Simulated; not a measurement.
**SnBi3: a test of stability by relaxation**

The task, for SnBi3: disturb the structure and relax it again.

Program: an electronic-structure code. Level of theory: DFT r2SCAN, scalar-relativistic, plane waves, PAW. These are calculated values, not measurements.

3 further runs of the same task are left out: 1 that didn't finish, 2 set aside as unsound or not needed. Runs told in other sessions of the task aren't counted.

## 1. The starting structure

It takes space group Fm-3m (No. 225, cubic). The conventional cell has a = 7.853 Å, b = 7.853 Å, c = 7.853 Å, α = 90.00°, β = 90.00°, γ = 90.00°. Sn (site symmetry m-3m) has 8 Bi at 3.40 Å in its first shell of neighbours. Bi (site symmetry -43m) is surrounded by 4 Sn at 3.40 Å and 4 Bi at 3.40 Å. Bi (site symmetry m-3m) is surrounded by 8 Bi at 3.40 Å.

Coordinates:

```
CELL_PARAMETERS angstrom
0.00000 3.92630 3.92630
3.92630 0.00000 3.92630
3.92630 3.92630 0.00000
ATOMIC_POSITIONS crystal
Sn 0.00000 0.00000 0.00000
Bi 0.25000 0.25000 0.25000
Bi 0.75000 0.75000 0.75000
Bi 0.50000 0.50000 0.50000
```

It goes back to an entry of the Materials Project, which need not be the stable form.

It is the result of an earlier relaxation at this level (volume 30.26 Å³/atom; gap on the mesh: none (metal)).

## 2. The reference: the undisturbed cell on the scan's mesh

input.yaml

```yaml
crystal:
  lattice:
    - [0.0, 3.9263022889, 3.9263022889]
    - [3.9263022889, 0.0, 3.9263022889]
    - [3.9263022889, 3.9263022889, 0.0]
  atoms:
    - { symbol: Sn, position: [0.0, 0.0, 0.0] }
    - { symbol: Bi, position: [0.25, 0.25, 0.25] }
    - { symbol: Bi, position: [0.75, 0.75, 0.75] }
    - { symbol: Bi, position: [0.5, 0.5, 0.5] }
basis:
  ecutwfc: 500
kpoints:
  mp_grid: { grid: [8, 8, 8] }
hamiltonian:
  xc: r2scan
scf:
  occupations: { method: gaussian, width: 0.15 }
output:
  forces: true
  stress: true
  eigenvalues: true
```

The run is started by

```sh
dft run input.yaml --threads 2 --pin off --max-ram 5120MiB --backend cpu --events-out ev --progress --plain --runs-dir out
```

Standard output (excerpt; [...] marks lines left out):

```text
Warning: RAYON_NUM_THREADS=2 ignored (pool sized by the plan → 2); use --threads N
[...]
Pseudopotentials: kind: paw
Pseudopotential: Sn, paw, valence charge 14, recommended cutoff 500 eV (meta_gga), Sn.paw
Pseudopotential: Bi, paw, valence charge 15, recommended cutoff 500 eV (meta_gga), Bi.paw
Functional definition: r2SCAN
[...]
Crystal: 4 atoms, lattice volume = 121.055 Å³
Basis set: ecut = 500 eV, 3119 PW (Γ), exchange–correlation on 180×180×180 points (64 copies of the dense FFT grid, shifted against one another)
Bands: 36, of which v1, the nominal top of the filled ones, is band 30 counted from 1 (29 counted from 0)
Symmetry: 48 space group operations
Space group: Fm-3m (ITA 225), of the structure as read, at distance tolerance 4.9e-5 Å
k-points: 29 of 512
[...]
SCF iter   1: F=—  HF=-43270.800156 eV  |F-HF|=—  |Δ(HF+E_count)|=         —  Δρ=3.32e-3  dr2=1.02e-2  dr2_τ=7.07e-4  ethr=1.77e-3  ⟨swp⟩=8.2  Hψ=4440  notcnv=0
[...]
SCF iter   6: F=-43270.829274 eV  HF=-43270.829274 eV  |F-HF|=2.64e-8  |Δ(HF+E_count)|=   3.90e-6  Δρ=7.43e-6  dr2=5.20e-8  dr2_τ=5.66e-9  ethr=1.69e-10  ⟨swp⟩=8.7  Hψ=5925  notcnv=0
[...]
SCF converged after 6 iterations
Free energy (F): -43270.829274 eV
[...]
E sigma→0 (E₀):  -43270.815053 eV
Entropy (-TS):   -0.028442 eV (-7.110 meV/atom)
Fermi energy:    11.421251 eV
[...]
--- Forces (eV/Å), atoms counted from 1 ---
  atom   1  Sn    -0.00000000     0.00000000     0.00000000
  atom   2  Bi     0.00000000     0.00000000     0.00000000
  atom   3  Bi    -0.00000000     0.00000000     0.00000000
  atom   4  Bi     0.00000000    -0.00000000    -0.00000000
[...]
--- Stress (GPa, compression-positive) ---
        0.476204       0.000000       0.000000
        0.000000       0.476204      -0.000000
       -0.000000       0.000000       0.476204
  P = ⅓ Tr σ = 0.4762 GPa (4.762 kbar)
--- Band table (eV; the first three rows and the last of 29) ---
[...]
```

Run time: 4 s. Hardware: 2 threads of AMD EPYC 9R45 (Zen 5), shared host; peak memory 0.92 GiB.

The reference gives a free energy of -43270.8293 eV, pressure 0.48 GPa, largest force 0.000 eV/Å and gap on the mesh none (metal).

## 3. The disturbance

All atoms moved at random, sigma 0.1 Å a component, cell strained at random, sigma 0.01. Displacements in the unstrained cell, with the mean shift removed:

```
atom  ux (Å)  uy (Å)  uz (Å)
 Sn1   0.086   0.002  -0.030
 Bi2   0.073  -0.033   0.039
 Bi3   0.001   0.115  -0.047
 Bi4  -0.161  -0.084   0.038
```

Strain (xx, yy, zz, yz, xz, xy; engineering shear): (0.0042, -0.0060, 0.0083, -0.0082, 0.0185, -0.0093).

## 4. The disturbed cell, one point

input.yaml

```yaml
crystal:
  lattice:
    - [0.0180864689, 3.8864529529, 3.9428506875]
    - [3.9789037742, -0.0344166342, 3.9953537906]
    - [3.9243717487, 3.8844240305, 0.0201153913]
  atoms:
    - { symbol: Sn, position: [-0.0145385632, 0.0068518197, 0.0150158732] }
    - { symbol: Bi, position: [0.241445756, 0.2685671676, 0.2501439824] }
    - { symbol: Bi, position: [0.7584679338, 0.7295042366, 0.7708264228] }
    - { symbol: Bi, position: [0.5146248735, 0.4950767761, 0.4640137216] }
basis:
  ecutwfc: 500
kpoints:
  mp_grid: { grid: [8, 8, 8] }
hamiltonian:
  xc: r2scan
scf:
  occupations: { method: gaussian, width: 0.15 }
output:
  forces: true
  stress: true
  eigenvalues: true
```

The run is started by

```sh
dft run input.yaml --threads 2 --pin off --max-ram 5120MiB --backend cpu --events-out ev --progress --plain --runs-dir out
```

Standard output (excerpt; [...] marks lines left out):

```text
Warning: RAYON_NUM_THREADS=2 ignored (pool sized by the plan → 2); use --threads N
[...]
[... 4 set-up lines as earlier in the session ...]
[...]
Crystal: 4 atoms, lattice volume = 121.817 Å³
Basis set: ecut = 500 eV, 3099 PW (Γ), exchange–correlation on 180×180×180 points (64 copies of the dense FFT grid, shifted against one another)
Bands: 36, of which v1, the nominal top of the filled ones, is band 30 counted from 1 (29 counted from 0)
Symmetry: 1 space group operations
Space group: P1 (ITA 1), of the structure as read, at distance tolerance 5.0e-5 Å
k-points: 260 of 512 (time reversal used)
[...]
SCF iter   1: F=—  HF=-43270.684229 eV  |F-HF|=—  |Δ(HF+E_count)|=         —  Δρ=3.52e-3  dr2=1.30e-2  dr2_τ=9.34e-4  ethr=1.77e-3  ⟨swp⟩=8.0  Hψ=39317  notcnv=0
[...]
SCF iter   7: F=-43270.713816 eV  HF=-43270.713816 eV  |F-HF|=1.19e-8  |Δ(HF+E_count)|=   1.03e-7  Δρ=2.97e-6  dr2=1.72e-8  dr2_τ=2.40e-10  ethr=1.69e-10  ⟨swp⟩=10.2  Hψ=45194  notcnv=0
[...]
SCF converged after 7 iterations
Free energy (F): -43270.713816 eV
[...]
E sigma→0 (E₀):  -43270.696144 eV
Entropy (-TS):   -0.035344 eV (-8.836 meV/atom)
Fermi energy:    11.287321 eV
[...]
--- Forces (eV/Å), atoms counted from 1 ---
  atom   1  Sn    -0.33966148    -0.11361105     0.07323695
  atom   2  Bi    -0.16770332     0.24244147    -0.15511741
  atom   3  Bi     0.00047556    -0.35310806     0.28576455
  atom   4  Bi     0.50686685     0.22426629    -0.20387514
[...]
--- Stress (GPa, compression-positive) ---
        0.821943       0.375234      -0.432925
        0.375234       0.671711      -0.050762
       -0.432925      -0.050762       1.163718
  P = ⅓ Tr σ = 0.8858 GPa (8.858 kbar)
--- Band table (eV; the first three rows and the last of 260) ---
[...]
```

It took 40 s on 2 threads of AMD EPYC 9R45 (Zen 5), shared host; peak memory 1.4 GiB.

## 5. Changed: ecutwfc 18.4 Ry, dispersion d3bjatm

input.yaml: that of step 4 with these lines changed.

```diff
@@ -11,3 +11,3 @@
 basis:
-  ecutwfc: 500
+  ecutwfc: "18.4 Ry"
 kpoints:
@@ -16,2 +16,3 @@
   xc: r2scan
+  dispersion: d3bjatm
 scf:
@@ -20,3 +21,3 @@
   forces: true
+  eigenvalues: true
   stress: true
-  eigenvalues: true
```

The run is started by

```sh
dft run input.yaml --threads 2 --pin off --max-ram 5120MiB --backend cpu --events-out ev --progress --plain --runs-dir out
```

Standard output (excerpt; [...] marks lines left out):

```text
Warning: basis.ecutwfc = 250.34475346308957 eV is below the records' recommended 500 eV, and the density's cutoff is lower with it unless basis.ecutrho_ratio is high enough to keep the records' density cutoff: compare with a run at a higher cutoff
Warning: RAYON_NUM_THREADS=2 ignored (pool sized by the plan → 2); use --threads N
[...]
[... 4 set-up lines as earlier in the session ...]
[...]
Crystal: 4 atoms, lattice volume = 121.817 Å³
Basis set: ecut = 250.34475346308957 eV, 1085 PW (Γ), exchange–correlation on 120×120×120 points (64 copies of the dense FFT grid, shifted against one another)
Bands: 36, of which v1, the nominal top of the filled ones, is band 30 counted from 1 (29 counted from 0)
[... 2 set-up lines as earlier in the session ...]
k-points: 260 of 512 (time reversal used)
[...]
SCF iter   1: F=—  HF=-43267.564600 eV  |F-HF|=—  |Δ(HF+E_count)|=         —  Δρ=1.13e-2  dr2=5.19e-2  dr2_τ=5.34e-2  ethr=1.77e-3  ⟨swp⟩=7.6  Hψ=37989  notcnv=0
[...]
SCF iter   7: F=-43267.626259 eV  HF=-43267.626259 eV  |F-HF|=1.62e-8  |Δ(HF+E_count)|=   5.87e-7  Δρ=5.59e-6  dr2=4.88e-8  dr2_τ=7.67e-10  ethr=1.69e-10  ⟨swp⟩=9.4  Hψ=38315  notcnv=0
[...]
SCF converged after 7 iterations
Free energy (F): -43267.626259 eV
[...]
E sigma→0 (E₀):  -43267.608756 eV
Entropy (-TS):   -0.035006 eV (-8.751 meV/atom)
Fermi energy:    11.352160 eV
[...]
--- Forces (eV/Å), atoms counted from 1 ---
  atom   1  Sn    -0.35777977    -0.12090844     0.06273358
  atom   2  Bi    -0.15194772     0.25126178    -0.15623027
  atom   3  Bi    -0.01307059    -0.36128913     0.32732993
  atom   4  Bi     0.52279925     0.23093870    -0.23383029
[...]
--- Stress (GPa, compression-positive) ---
       -0.094357       0.432174      -0.458963
        0.432174      -0.206827      -0.131872
       -0.458963      -0.131872       0.236210
  P = ⅓ Tr σ = -0.0217 GPa (-0.217 kbar)
--- Band table (eV; the first three rows and the last of 260) ---
[...]
```

Run time: 15 s. Hardware: 2 threads of AMD EPYC 9R45 (Zen 5), shared host; peak memory 0.79 GiB.

```
    run     ending                                             energy change  pressure (GPa)  gap (eV)  force (eV/Å)  cycles  time
 step 4  converged                                                         0             0.9      0.00          0.59       7  40 s
variant  converged  +771.9 meV/atom (dispersion and other settings together)             0.0      0.00          0.62       7  15 s
```

Changing the cutoff and dispersion term moves the energy by +771.9 meV/atom, and the pressure goes from 0.9 to 0.0 GPa and the largest force goes from 0.59 to 0.62 eV/Å. The log warns that the cutoff is under what these potentials recommend, so the shift holds truncation error. Cost: 15 s against 40 s.

(Continued in part 2 of 2.)
